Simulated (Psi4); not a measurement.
# SeO2 (selenium dioxide): HF/def2-TZVPP

Aim: the vertical ionisation energy of SeO2 (selenium dioxide) at HF/def2-TZVPP, from 2 runs. The job is set up through a Python script.

Program for the calculation: Psi4 1.11.

2 further runs of the same task are left out: 2 set aside as unsound or not needed.

**What was measured.**

NIST CCCBDB quotes, for the gas: dipole moment 2.62 D.

The results are compared with them further down.

## Step 1: The molecule

The species is SeO2 (3 atoms), meant as a singlet with charge 0. As SMILES, `O=[Se]=O`. The shape is that of a PBE0-D4/def2-TZVP optimisation.

Bond lengths: O1–Se2 1.599 Å, Se2–O3 1.599 Å. Angles: O1–Se2–O3 113.8°.

## Step 2: A single-point energy at HF/def2-TZVPP

File o2se.xyz:

```xyz
3
O2Se
O      0.450000    -1.291360     0.094840
Se    -0.515880    -0.067700    -0.261270
O      0.065880     1.359070     0.166440
```

File job.py:

```python
import psi4

psi4.set_memory(1600000000)
psi4.set_num_threads(1)
psi4.core.set_output_file('run.log', False)

with open('o2se.xyz') as f:
    atoms = ''.join(f.readlines()[2:])
mol = psi4.geometry('0 1\n' + atoms + 'symmetry c1\nno_reorient\nno_com')

psi4.set_options({
    'reference': 'rhf',
    'puream': True,
    'e_convergence': 1e-09,
    'd_convergence': 1e-08,
    'scf_type': 'pk',
})

energy_value, wavefunction = psi4.energy("hf/def2-TZVPP", return_wfn=True)
psi4.oeprop(wavefunction, "WIBERG_LOWDIN_INDICES", "LOWDIN_CHARGES", "DIPOLE", title="HF")
print(f'total energy {energy_value:.8f} hartree = {energy_value * 27.211386:.5f} eV')
```

Started as:

```
$ python job.py
```

run.log:

```text
[...]
  Running in c1 symmetry.
[...]
  Nuclear repulsion =  192.664803039660285
[...]
  Multiplicity = 1
[...]
  Nalpha       = 25
  Nbeta        = 25
[...]
    Number of basis functions: 110
[...]
   @RHF iter   1: -2549.17750540054158   -2.98078e+00   1.44592e-02 ADIIS/DIIS
[...]
   @RHF iter  12: -2549.53006423911938   -1.22782e-11   9.50214e-09 DIIS
[...]
    Orbital Energies [Eh]
    ---------------------
    Doubly Occupied:
       1A   -461.005604     2A    -60.802272     3A    -54.404365
       4A    -54.402175     5A    -54.401956     6A    -20.605854
       7A    -20.605830     8A     -9.070528     9A     -6.805785
      10A     -6.799585    11A     -6.797608    12A     -2.796891
      13A     -2.794637    14A     -2.789723    15A     -2.789075
      16A     -2.785167    17A     -1.405031    18A     -1.324220
      19A     -0.856804    20A     -0.638070    21A     -0.631157
      22A     -0.597572    23A     -0.511493    24A     -0.477660
      25A     -0.476880
[...]
  @RHF Final Energy: -2549.53006423911938
   => Energetics <=
    Nuclear Repulsion Energy =            192.6648030396602849
    One-Electron Energy =               -3931.2378496339961202
    Two-Electron Energy =                1189.0429823552160542
    Total Energy =                      -2549.5300642391193833
[...]
 Multipole Moments:
 ------------------------------------------------------------------------------------
     Multipole            Electronic (a.u.)      Nuclear  (a.u.)        Total (a.u.)
 ------------------------------------------------------------------------------------
 L = 1.  Multiply by 2.5417464519 to convert [e a0] to [Debye]
 Dipole X            :         24.1622026          -25.3466698           -1.1844672
 Dipole Y            :          3.1707100           -3.3261447           -0.1554347
 Dipole Z            :         12.2369105          -12.8367962           -0.5998857
 Magnitude           :                                                    1.3367817
[...]
```

The script printed:

```text
total energy -2549.53006424 hartree = -69376.24670 eV
```

Wall time 9.9 s (1 thread of Intel Xeon Platinum 8488C (Sapphire Rapids), shared host); peak memory 0.5 GiB.

## Step 3: The doublet cation: energy and gradient at UHF/def2-TZVPP

o2se.xyz is that of step 2.

File job.py:

```python
import psi4

psi4.set_memory(1600000000)
psi4.set_num_threads(1)
psi4.set_output_file('run.log', False)

with open('o2se.xyz') as f:
    atoms = ''.join(f.readlines()[2:])
mol = psi4.geometry('1 2\n' + atoms + 'symmetry c1')

options = {'basis': 'def2-TZVPP', 'reference': 'uhf', 'puream': True, 'e_convergence': 1e-09, 'd_convergence': 1e-08, 'scf_type': 'pk', 'maxiter': 100}
psi4.set_options(options)

e, wfn = psi4.gradient('scf', return_wfn=True)
psi4.oeprop(wfn, 'LOWDIN_CHARGES', 'MAYER_INDICES', 'DIPOLE')
print('gradient / Eh bohr^-1')
print(e.np.round(6))
print(f'energy = {wfn.energy():.10f} Eh')
```

Started as:

```
$ python job.py
```

run.log:

```text
[...]
  Running in c1 symmetry.
[...]
  Nuclear repulsion =  192.664803039660285
[...]
  Multiplicity = 2
[...]
  Nalpha       = 25
  Nbeta        = 24
[...]
    Number of basis functions: 110
[...]
   @UHF iter   1: -2548.77232260314668   -2.57560e+00   1.40636e-02 ADIIS/DIIS
[...]
   @UHF iter  24: -2549.11894077757870   -5.00222e-12   6.51615e-09 DIIS
[...]
   @S^2 Observed:                9.141263022E-01
[...]
    Orbital Energies [Eh]
    ---------------------
    Alpha Occupied:
       1A   -461.329813     2A    -61.126120     3A    -54.727400
       4A    -54.726992     5A    -54.724423     6A    -20.968133
       7A    -20.968110     8A     -9.391996     9A     -7.125257
      10A     -7.123425    11A     -7.115903    12A     -3.117080
      13A     -3.114141    14A     -3.112113    15A     -3.110565
      16A     -3.107940    17A     -1.760141    18A     -1.692452
      19A     -1.184336    20A     -1.009015    21A     -0.966368
      22A     -0.924905    23A     -0.863853    24A     -0.849028
      25A     -0.844296
    Alpha Virtual:
[...]
  @UHF Final Energy: -2549.11894077757870
   => Energetics <=
    Nuclear Repulsion Energy =            192.6648030396602849
    One-Electron Energy =               -3915.1394078124194493
    Two-Electron Energy =                1173.3556639951800662
    Total Energy =                      -2549.1189407775791551
  UHF NO Occupations:
  HONO-2 :   23  A 1.9901162
  HONO-1 :   24  A 1.9335429
[...]
  -Total Gradient:
     Atom            X                  Y                   Z
    ------   -----------------  -----------------  -----------------
       1        0.021957137754    -0.020545420245     0.000000001016
       2       -0.038549412330    -0.004527268835    -0.000000000000
       3        0.016592274608     0.025072689074    -0.000000001016
[...]
 Multipole Moments:
 ------------------------------------------------------------------------------------
     Multipole            Electronic (a.u.)      Nuclear  (a.u.)        Total (a.u.)
 ------------------------------------------------------------------------------------
 L = 1.  Multiply by 2.5417464519 to convert [e a0] to [Debye]
 Dipole X            :         -3.5725314            2.7976868           -0.7748446
 Dipole Y            :         -0.4199253            0.3288447           -0.0910806
 Dipole Z            :          0.0000000           -0.0000000            0.0000000
 Magnitude           :                                                    0.7801794
[...]
```

Standard output:

```text
gradient / Eh bohr^-1
[[ 0.021957 -0.020545  0.      ]
 [-0.038549 -0.004527 -0.      ]
 [ 0.016592  0.025073 -0.      ]]
energy = -2549.1189407776 Eh
```

Wall time 33 s (1 thread of Intel Xeon Platinum 8488C (Sapphire Rapids), shared host); peak memory 0.5 GiB.

## Step 4: Summary of results

Level: HF/def2-TZVPP.

| quantity | value |
| --- | --- |
| singlet SeO2: total energy | -2549.53006 Eh |
| singlet SeO2: dipole moment | 3.40 D |
| singlet SeO2: HOMO energy | -12.98 eV |
| singlet SeO2: LUMO energy | -0.77 eV |
| singlet SeO2: HOMO–LUMO gap | 12.21 eV |
| doublet cation: total energy | -2549.11894 Eh |
| doublet cation: HOMO energy (highest over α and β) | -19.42 eV |
| doublet cation: LUMO energy (lowest over α and β) | -9.38 eV |
| doublet cation: ⟨S²⟩ | 0.914 |
| doublet cation: largest force on an atom | 1.996 eV/Å |
| vertical ionisation energy (to the doublet cation) | 11.187 eV |

What this shows: The vertical ionisation energy comes to 11.19 eV (258 kcal/mol). −ε(HOMO) before ionisation, 12.98 eV, is 1.79 eV above this ionisation energy. At HF/def2-TZVPP: Experiment gives 2.62 D for the dipole moment (NIST CCCBDB), so the computed value is 0.78 D (30 %) too high. ⟨S²⟩ (doublet cation) is 0.91 where a pure doublet has 0.75: the reference is spin-contaminated.
